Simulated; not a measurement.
# WSe2: Nb on a W site

Aim: put Nb on a W site into a supercell of WSe2 (P-3m1 host), relax it, and see where its spin, its levels and any extra charge sit.

Computed with an electronic-structure code (DFT PBE, scalar-relativistic, plane waves, PAW, unless a step's input says otherwise).

**1. The structure to begin with**

Symmetry: P-3m1, No. 164, trigonal system. The conventional cell has a = 3.318 Å, b = 3.318 Å, c = 24.069 Å, α = 90.00°, β = 90.00°, γ = 120.00°. W (site symmetry 3m) is surrounded by 6 Se at 2.54 Å. Se (site symmetry 3m) has 3 W at 2.54 Å in its first shell of neighbours.

Coordinates:

```
W Se
1.0
     9.95356    0.00000    0.00000
    -4.97678    8.62004    0.00000
     0.00000    0.00000   24.06852
W Se
18 36
Cartesian
  1.6589 0.9578 3.4066
  0.0000 3.8311 3.4066
  -1.6589 6.7045 3.4066
  4.9768 0.9578 3.4066
  3.3179 3.8311 3.4066
  1.6589 6.7045 3.4066
  8.2946 0.9578 3.4066
  6.6357 3.8311 3.4066
  4.9768 6.7045 3.4066
  0.0000 1.9156 20.6619
  -1.6589 4.7889 20.6619
  -3.3179 7.6623 20.6619
  3.3179 1.9156 20.6619
  1.6589 4.7889 20.6619
  0.0000 7.6623 20.6619
  6.6357 1.9156 20.6619
  4.9768 4.7889 20.6619
  3.3179 7.6623 20.6619
  0.0000 1.9156 5.0687
  -1.6589 4.7889 5.0687
  -3.3179 7.6623 5.0687
  3.3179 1.9156 5.0687
  1.6589 4.7889 5.0687
  0.0000 7.6623 5.0687
  6.6357 1.9156 5.0687
  4.9768 4.7889 5.0687
  3.3179 7.6623 5.0687
  1.6589 0.9578 22.3250
  0.0000 3.8311 22.3250
  -1.6589 6.7045 22.3250
  4.9768 0.9578 22.3250
  3.3179 3.8311 22.3250
  1.6589 6.7045 22.3250
  8.2946 0.9578 22.3250
  6.6357 3.8311 22.3250
  4.9768 6.7045 22.3250
  0.0000 1.9156 1.7435
  -1.6589 4.7889 1.7435
  -3.3179 7.6623 1.7435
  3.3179 1.9156 1.7435
  1.6589 4.7889 1.7435
  0.0000 7.6623 1.7435
  6.6357 1.9156 1.7435
  4.9768 4.7889 1.7435
  3.3179 7.6623 1.7435
  1.6589 0.9578 18.9998
  0.0000 3.8311 18.9998
  -1.6589 6.7045 18.9998
  4.9768 0.9578 18.9998
  3.3179 3.8311 18.9998
  1.6589 6.7045 18.9998
  8.2946 0.9578 18.9998
  6.6357 3.8311 18.9998
  4.9768 6.7045 18.9998
```

The runs take a perfect supercell of 54 atoms; the defect goes to fractional position (0.222, 0.111, 0.141).

**2. The perfect supercell**

File input.yaml:

```yaml
crystal:
  lattice:
    - [9.95356, 0.0, 0.0]
    - [-4.97678, 8.620036, 0.0]
    - [0.0, 0.0, 24.068519]
  atoms:
    - { symbol: W, position: [0.222222, 0.111111, 0.141538] }
    - { symbol: W, position: [0.222222, 0.444444, 0.141538] }
    - { symbol: W, position: [0.222222, 0.777778, 0.141538] }
    - { symbol: W, position: [0.555556, 0.111111, 0.141538] }
    - { symbol: W, position: [0.555556, 0.444444, 0.141538] }
    - { symbol: W, position: [0.555556, 0.777778, 0.141538] }
    - { symbol: W, position: [0.888889, 0.111111, 0.141538] }
    - { symbol: W, position: [0.888889, 0.444444, 0.141538] }
    - { symbol: W, position: [0.888889, 0.777778, 0.141538] }
    - { symbol: W, position: [0.111111, 0.222222, 0.858462] }
    - { symbol: W, position: [0.111111, 0.555556, 0.858462] }
    - { symbol: W, position: [0.111111, 0.888889, 0.858462] }
    - { symbol: W, position: [0.444444, 0.222222, 0.858462] }
    - { symbol: W, position: [0.444444, 0.555556, 0.858462] }
    - { symbol: W, position: [0.444444, 0.888889, 0.858462] }
    - { symbol: W, position: [0.777778, 0.222222, 0.858462] }
    - { symbol: W, position: [0.777778, 0.555556, 0.858462] }
    - { symbol: W, position: [0.777778, 0.888889, 0.858462] }
    - { symbol: Se, position: [0.111111, 0.222222, 0.210594] }
    - { symbol: Se, position: [0.111111, 0.555556, 0.210594] }
    - { symbol: Se, position: [0.111111, 0.888889, 0.210594] }
    - { symbol: Se, position: [0.444444, 0.222222, 0.210594] }
    - { symbol: Se, position: [0.444444, 0.555556, 0.210594] }
    - { symbol: Se, position: [0.444444, 0.888889, 0.210594] }
    - { symbol: Se, position: [0.777778, 0.222222, 0.210594] }
    - { symbol: Se, position: [0.777778, 0.555556, 0.210594] }
    - { symbol: Se, position: [0.777778, 0.888889, 0.210594] }
    - { symbol: Se, position: [0.222222, 0.111111, 0.927562] }
    - { symbol: Se, position: [0.222222, 0.444444, 0.927562] }
    - { symbol: Se, position: [0.222222, 0.777778, 0.927562] }
    - { symbol: Se, position: [0.555556, 0.111111, 0.927562] }
    - { symbol: Se, position: [0.555556, 0.444444, 0.927562] }
    - { symbol: Se, position: [0.555556, 0.777778, 0.927562] }
    - { symbol: Se, position: [0.888889, 0.111111, 0.927562] }
    - { symbol: Se, position: [0.888889, 0.444444, 0.927562] }
    - { symbol: Se, position: [0.888889, 0.777778, 0.927562] }
    - { symbol: Se, position: [0.111111, 0.222222, 0.072438] }
    - { symbol: Se, position: [0.111111, 0.555556, 0.072438] }
    - { symbol: Se, position: [0.111111, 0.888889, 0.072438] }
    - { symbol: Se, position: [0.444444, 0.222222, 0.072438] }
    - { symbol: Se, position: [0.444444, 0.555556, 0.072438] }
    - { symbol: Se, position: [0.444444, 0.888889, 0.072438] }
    - { symbol: Se, position: [0.777778, 0.222222, 0.072438] }
    - { symbol: Se, position: [0.777778, 0.555556, 0.072438] }
    - { symbol: Se, position: [0.777778, 0.888889, 0.072438] }
    - { symbol: Se, position: [0.222222, 0.111111, 0.789406] }
    - { symbol: Se, position: [0.222222, 0.444444, 0.789406] }
    - { symbol: Se, position: [0.222222, 0.777778, 0.789406] }
    - { symbol: Se, position: [0.555556, 0.111111, 0.789406] }
    - { symbol: Se, position: [0.555556, 0.444444, 0.789406] }
    - { symbol: Se, position: [0.555556, 0.777778, 0.789406] }
    - { symbol: Se, position: [0.888889, 0.111111, 0.789406] }
    - { symbol: Se, position: [0.888889, 0.444444, 0.789406] }
    - { symbol: Se, position: [0.888889, 0.777778, 0.789406] }
basis:
  ecutwfc: 420
  fft_grid_basis: typed
kpoints:
  mp_grid: { grid: [3, 3, 1] }
hamiltonian:
  xc: pbe
  pseudopotentials: { kind: paw }
scf:
  occupations: { method: gaussian, width: 0.05 }
output:
  forces: true
  stress: false
  eigenvalues: true
  bader: false
  write_density: true
  volumetric_format: npy
```

Launch:

```sh
> dft run input.yaml --threads 8 --pin off --max-ram 16384MiB --backend cpu --events-out ev --progress --plain --runs-dir out
```

The program printed (excerpt; [...] marks lines left out):

```text
Warning: the atoms were moved onto the symmetric positions of the space group found under crystal.symmetry.tolerance 1.0e-5 (fractional; no operation is sought that the atoms, as they stand in a round, miss by more than twice it, and no atom is moved by as much as it), and the run uses [...]
Warning: RAYON_NUM_THREADS=8 ignored (pool sized by the plan → 8); use --threads N
[...]
Pseudopotentials: kind: paw
Pseudopotential: W, paw, valence charge 14, recommended cutoff 420 eV (normal), W.paw
Pseudopotential: Se, paw, valence charge 16, recommended cutoff 420 eV (normal), Se.paw
Functional definition: PBE
[...]
Crystal: 54 atoms, lattice volume = 2065.080 Å³
Basis set: ecut = 420 eV, 40437 PW (Γ), exchange–correlation on 144×144×324 points (8 copies of the dense FFT grid, shifted against one another)
[...]
k-points: 3 of 9
[...]
SCF iter   1: F=—  HF=-383843.645573 eV  |F-HF|=—  |Δ(HF+E_count)|=         —  Δρ=3.46e-3  dr2=4.60e-1  ethr=1.77e-3  ⟨swp⟩=7.3  Hψ=5778  notcnv=0  defer=13
[...]
SCF iter   9: F=-383843.715898 eV  HF=-383843.715898 eV  |F-HF|=2.22e-8  |Δ(HF+E_count)|=   2.63e-7  Δρ=6.34e-7  dr2=1.47e-8  ethr=1.21e-11  ⟨swp⟩=11.3  Hψ=6221  notcnv=0
[...]
SCF converged after 9 iterations
Free energy (F): -383843.715898 eV
[...]
E sigma→0 (E₀):  -383843.715898 eV
Fermi energy:    5.079667 eV
[...]
--- Forces (eV/Å), atoms counted from 1 ---
  atom   1  W      0.00000000     0.00000000     0.00540496
  atom   2  W      0.00000000    -0.00000000     0.00540496
  atom   3  W     -0.00000000     0.00000000     0.00540496
  atom   4  W      0.00000000     0.00000000     0.00540496
  atom   5  W     -0.00000000     0.00000000     0.00540496
  atom   6  W      0.00000000     0.00000000     0.00540496
  atom   7  W     -0.00000000     0.00000000     0.00540496
  atom   8  W     -0.00000000     0.00000000     0.00540496
[...]
--- Band table (eV) ---
[...]
```

Wall time 22 s (8 threads of Intel Xeon Platinum 8488C (Sapphire Rapids), shared host); peak memory 12 GiB.

**3. Relaxing the defect cell**

Atoms within 3.2 Å of the site are nudged at random by about 0.03 Å, and the nearest get small starting moments, so that symmetry and spin can break.

Edit input.yaml of step 2 so:

```diff
@@ -6,3 +6,3 @@
   atoms:
-    - { symbol: W, position: [0.222222, 0.111111, 0.141538] }
+    - { symbol: Nb, position: [0.2201471746, 0.1083477944, 0.1397315498], spin: 0.5 }
     - { symbol: W, position: [0.222222, 0.444444, 0.141538] }
@@ -24,6 +24,6 @@
     - { symbol: W, position: [0.777778, 0.888889, 0.858462] }
-    - { symbol: Se, position: [0.111111, 0.222222, 0.210594] }
+    - { symbol: Se, position: [0.104987712, 0.2198929524, 0.2115376792], spin: 0.5 }
     - { symbol: Se, position: [0.111111, 0.555556, 0.210594] }
-    - { symbol: Se, position: [0.111111, 0.888889, 0.210594] }
-    - { symbol: Se, position: [0.444444, 0.222222, 0.210594] }
+    - { symbol: Se, position: [0.1062084298, 0.8856392522, 0.2090909303], spin: 0.5 }
+    - { symbol: Se, position: [0.4458929968, 0.2213524735, 0.2111855688], spin: 0.5 }
     - { symbol: Se, position: [0.444444, 0.555556, 0.210594] }
@@ -42,6 +42,6 @@
     - { symbol: Se, position: [0.888889, 0.777778, 0.927562] }
-    - { symbol: Se, position: [0.111111, 0.222222, 0.072438] }
+    - { symbol: Se, position: [0.1083523217, 0.2179918396, 0.0743429056], spin: 0.5 }
     - { symbol: Se, position: [0.111111, 0.555556, 0.072438] }
-    - { symbol: Se, position: [0.111111, 0.888889, 0.072438] }
-    - { symbol: Se, position: [0.444444, 0.222222, 0.072438] }
+    - { symbol: Se, position: [0.1104901585, 0.8908661085, 0.0742259291], spin: 0.5 }
+    - { symbol: Se, position: [0.4484843038, 0.2322749148, 0.0732905152], spin: 0.5 }
     - { symbol: Se, position: [0.444444, 0.555556, 0.072438] }
@@ -60,2 +60,4 @@
     - { symbol: Se, position: [0.888889, 0.777778, 0.789406] }
+magnetization:
+  spin_polarized: true
 basis:
@@ -73,5 +75,10 @@
   stress: false
-  eigenvalues: true
+  eigenvalues: false
   bader: false
-  write_density: true
+  write_density: false
   volumetric_format: npy
+  populations: true
+relax:
+  adjacent_minimum: "off"
+  max_steps: 30
+  f_tol: 0.05
```

Launch:

```sh
> dft run input.yaml --threads 8 --pin off --max-ram 16384MiB --backend cpu --events-out ev --progress --plain --runs-dir out
```

The program printed:

```text
settings of this run that can trade accuracy for cost: output.eigenvalues: false. Do not mix this run's numbers with those of runs without the same settings; the input reference describes each key
Warning: RAYON_NUM_THREADS=8 ignored (pool sized by the plan → 8); use --threads N
Engine: dft, x86_64-unknown-linux-gnu
[... 1 set-up line as earlier in the session ...]
Pseudopotential: Nb, paw, valence charge 13, recommended cutoff 420 eV (normal), Nb.paw
[... 3 set-up lines as earlier in the session ...]
  parameter kappa = 0.804
  parameter beta = 0.06672455060314922
  exchange = pbe_x(kappa = kappa, mu = beta*pi^2/3)
  correlation = pbe_c(beta = beta)
Crystal: 54 atoms, lattice volume = 2065.080 Å³
Basis set: ecut = 420 eV, 40437 PW (Γ), exchange–correlation on 144×144×324 points (8 copies of the dense FFT grid, shifted against one another)
Bands: 499, of which v1, the nominal top of the filled ones, is band 414 counted from 1 (413 counted from 0)
Symmetry: 1 space group operations
Space group: P1 (ITA 1), of the structure as read, at distance tolerance 1.3e-4 Å
Magnetic group: BNS 1.1 (UNI 1), of the structure as read, at distance tolerance 1.3e-4 Å
k-points: 5 of 9 (time reversal used)
Non-local potential: Nb, projectors of the file, l = 0: 3, l = 1: 2, l = 2: 2, l = 3: 1
Non-local potential: W, projectors of the file, l = 0: 3, l = 1: 2, l = 2: 2, l = 3: 1
Non-local potential: Se, projectors of the file, l = 0: 2, l = 1: 2, l = 2: 3, l = 3: 1
PAW form: soft (Blöchl's): semilocal exchange-correlation on the pseudo side does not see the compensation charge
PAW one-centre angular grid: Nb, 590 points (default); XC on 64 Gauss nodes
PAW one-centre angular grid: W, 590 points (default); XC on 64 Gauss nodes
PAW one-centre angular grid: Se, 590 points (default); XC on 64 Gauss nodes
Starting moments: Σ|m| = 3.5 μB on 7 of 54 sites
Initial wavefunctions: pseudopotential atomic-orbital guess
Functional: x = pbe(κ = 0.804, μ = 0.2195149727645171), c = pbe(β = 0.06672455060314922)
iter 1 solved again at ethr=2.43e-3 eV; its pass at ethr=3.10e-3 eV (dr2=2.01e1 eV) is discarded
SCF iter   1: F=—  HF=-378012.777975 eV  |F-HF|=—  |Δ(HF+E_count)|=         —  Δρ=1.28e-2 (↑1.28e-2 ↓1.27e-2)  dr2=2.03e1  dr2_m=1.58e-1  M=0.784 μB ∫|m|=1.141 μB  β_m=0.30  ethr=2.43e-3  ⟨swp⟩=1.2  Hψ=25466  notcnv=0
Mixer restart at iter 1: flushing history
preconditioner: auto → Resta (q_TF=auto, 2.342 Å⁻¹)  ε∞=3.8  [insulator: Δε(μ)=0.103 eV  Ē_g=8.843 eV  σ=0.050 eV  W_gap=0.80  n_scr=472 (ndim 8)  ℏωp=14.7 eV  f_vac=0.448  D(μ)=6.00/eV (n_scr^D=4)  ε∞_Penn≈3.8  vacuum switching on, ρ_ref=5.7e-3 e/Å³]
spin=Collinear: Resta preconditioning applied to the charge; magnetization (m = ρ↑ − ρ↓) channel mixes plain (no charge-response kernel on spin).
SCF iter   2: F=—  HF=-378011.089976 eV  |F-HF|=—  |Δ(HF+E_count)|=    1.69e0  Δρ=9.32e-3 (↑9.17e-3 ↓9.32e-3)  dr2=8.84e0  dr2_m=9.72e-2  M=0.478 μB ∫|m|=0.883 μB  β_m=0.59  ethr=2.43e-3  ⟨swp⟩=3.2  Hψ=7161  notcnv=0  defer=2
SCF iter   3: F=—  HF=-378011.849961 eV  |F-HF|=—  |Δ(HF+E_count)|=   7.60e-1  Δρ=3.36e-3 (↑3.30e-3 ↓3.36e-3)  dr2=4.04e0  dr2_m=7.79e-3  M=0.131 μB ∫|m|=0.331 μB  β_m=0.52  ethr=1.07e-3  ⟨swp⟩=3.3  Hψ=8215  notcnv=0  defer=631
SCF iter   4: F=—  HF=-378011.705685 eV  |F-HF|=—  |Δ(HF+E_count)|=   1.44e-1  Δρ=1.72e-3 (↑1.51e-3 ↓1.72e-3)  dr2=7.54e-1  dr2_m=2.43e-3  M=0.193 μB ∫|m|=0.286 μB  β_m=0.54  ethr=4.89e-4  ⟨swp⟩=2.8  Hψ=6169  notcnv=0  defer=782
SCF iter   5: F=—  HF=-378011.674992 eV  |F-HF|=—  |Δ(HF+E_count)|=   3.07e-2  Δρ=8.41e-4 (↑6.99e-4 ↓8.41e-4)  dr2=1.39e-1  dr2_m=6.93e-4  M=0.138 μB ∫|m|=0.194 μB  β_m=0.59  ethr=9.12e-5  ⟨swp⟩=2.0  Hψ=6328  notcnv=0  defer=782
[... 129 lines left out ...]
    - { symbol: Se, position: [0.7779774628636298, 0.8890515557096702, 0.22373949682469685] }
    - { symbol: Se, position: [0.22201332662738824, 0.11108627637506334, 0.9157565653772295] }
    - { symbol: Se, position: [0.22201918945343424, 0.444421265402689, 0.9157427915305597] }
    - { symbol: Se, position: [0.22201836526422247, 0.7777541466492593, 0.9157445267629999] }
    - { symbol: Se, position: [0.5553457161500714, 0.11108172916538889, 0.9157425075162406] }
    - { symbol: Se, position: [0.5553454651505761, 0.44442295904285983, 0.9157429627486416] }
    - { symbol: Se, position: [0.5553485677701185, 0.7777524390575723, 0.9157345812749288] }
    - { symbol: Se, position: [0.8886820897963086, 0.1110828375852499, 0.9157428729558392] }
    - { symbol: Se, position: [0.8886847342910902, 0.4444214117452923, 0.915739102115684] }
    - { symbol: Se, position: [0.8886811023414818, 0.7777567219826104, 0.9157434997245483] }
    - { symbol: Se, position: [0.10896713572041167, 0.22419469262695116, 0.08357803587719348] }
    - { symbol: Se, position: [0.11063234664951044, 0.5554020404854912, 0.0841913082525854] }
    - { symbol: Se, position: [0.10890428156210114, 0.8848403820116676, 0.0835702353843335] }
    - { symbol: Se, position: [0.4481197439912547, 0.22415258421641962, 0.0835941585613236] }
    - { symbol: Se, position: [0.4440598891653709, 0.5551805420263949, 0.08454244851658371] }
    - { symbol: Se, position: [0.4440192931549268, 0.8890023908998725, 0.0845411404728994] }
    - { symbol: Se, position: [0.7777648622999739, 0.22252435609427448, 0.08421267324452705] }
    - { symbol: Se, position: [0.7777578649349426, 0.5554099970245256, 0.08420806499948247] }
    - { symbol: Se, position: [0.777986003348397, 0.8890434260779252, 0.08453989962873763] }
    - { symbol: Se, position: [0.2220128892590805, 0.11108461604107339, 0.7761862138386282] }
    - { symbol: Se, position: [0.22200647602382556, 0.4444079535070604, 0.7761821172563321] }
    - { symbol: Se, position: [0.2220058049422116, 0.7777564397329045, 0.7761827599353919] }
    - { symbol: Se, position: [0.5553433213851402, 0.11109304229840213, 0.7761835064332238] }
    - { symbol: Se, position: [0.555344635101696, 0.4444092448398336, 0.7761826588741089] }
    - { symbol: Se, position: [0.5553481545512596, 0.7777531262954213, 0.7761798303729678] }
    - { symbol: Se, position: [0.8886946460521087, 0.11109404483586423, 0.7761817305107889] }
    - { symbol: Se, position: [0.8886840772235685, 0.44442186531666766, 0.7761842086346448] }
    - { symbol: Se, position: [0.8886952753087372, 0.7777581896347362, 0.7761832238818833] }
--- Löwdin populations: 54 sites ---
  site symbol       q [e]    m [muB]
     0     Nb     12.8015    -0.0001
     1      W     13.5819    -0.0000
     2      W     13.5820    -0.0000
     3      W     13.5817    -0.0000
     4      W     13.5817    -0.0000
     5      W     13.5905    -0.0000
     6      W     13.5819    -0.0000
     7      W     13.5875    -0.0000
     8      W     13.5821    -0.0000
     9      W     13.5957    -0.0000
    10      W     13.5958    -0.0000
    11      W     13.5957    -0.0000
    12      W     13.5957    -0.0000
    13      W     13.5958    -0.0000
    14      W     13.5958    -0.0000
    15      W     13.5958    -0.0000
    16      W     13.5958    -0.0000
    17      W     13.5958    -0.0000
    18     Se     16.1073    -0.0000
    19     Se     16.0861     0.0000
    20     Se     16.1072    -0.0000
    21     Se     16.1074    -0.0000
    22     Se     16.0933    -0.0000
    23     Se     16.0933    -0.0000
    24     Se     16.0863     0.0000
    25     Se     16.0862     0.0000
    26     Se     16.0933    -0.0000
    27     Se     16.0909    -0.0000
    28     Se     16.0917    -0.0000
    29     Se     16.0918    -0.0000
    30     Se     16.0917    -0.0000
    31     Se     16.0917    -0.0000
    32     Se     16.0932    -0.0000
    33     Se     16.0917    -0.0000
    34     Se     16.0922    -0.0000
    35     Se     16.0918    -0.0000
    36     Se     16.1140    -0.0000
    37     Se     16.0929    -0.0000
    38     Se     16.1139    -0.0000
    39     Se     16.1140    -0.0000
    40     Se     16.0999    -0.0000
    41     Se     16.1000    -0.0000
    42     Se     16.0931    -0.0000
    43     Se     16.0930    -0.0000
    44     Se     16.0999    -0.0000
    45     Se     16.0963     0.0000
    46     Se     16.0964     0.0000
    47     Se     16.0964     0.0000
    48     Se     16.0964     0.0000
    49     Se     16.0964     0.0000
    50     Se     16.0964     0.0000
    51     Se     16.0964     0.0000
    52     Se     16.0964     0.0000
    53     Se     16.0964     0.0000
  spilling = 0.004465 (of n_electrons = 827.000000)
settings of this run that can trade accuracy for cost: output.eigenvalues: false. Do not mix this run's numbers with those of runs without the same settings; the input reference describes each key
```

It took 24 min on 8 threads of Intel Xeon Platinum 8488C (Sapphire Rapids), shared host; peak memory 12 GiB.

```csv
step,energy from step 1 (eV),largest force component (eV/Å)
1,0.000,1.843
2,-0.103,0.915
3,-0.410,0.106
4,-0.427,0.018
5,-0.446,0.041
6,-0.452,0.018
7,-0.455,0.005
```

(Part 1 of 3 ends here.)
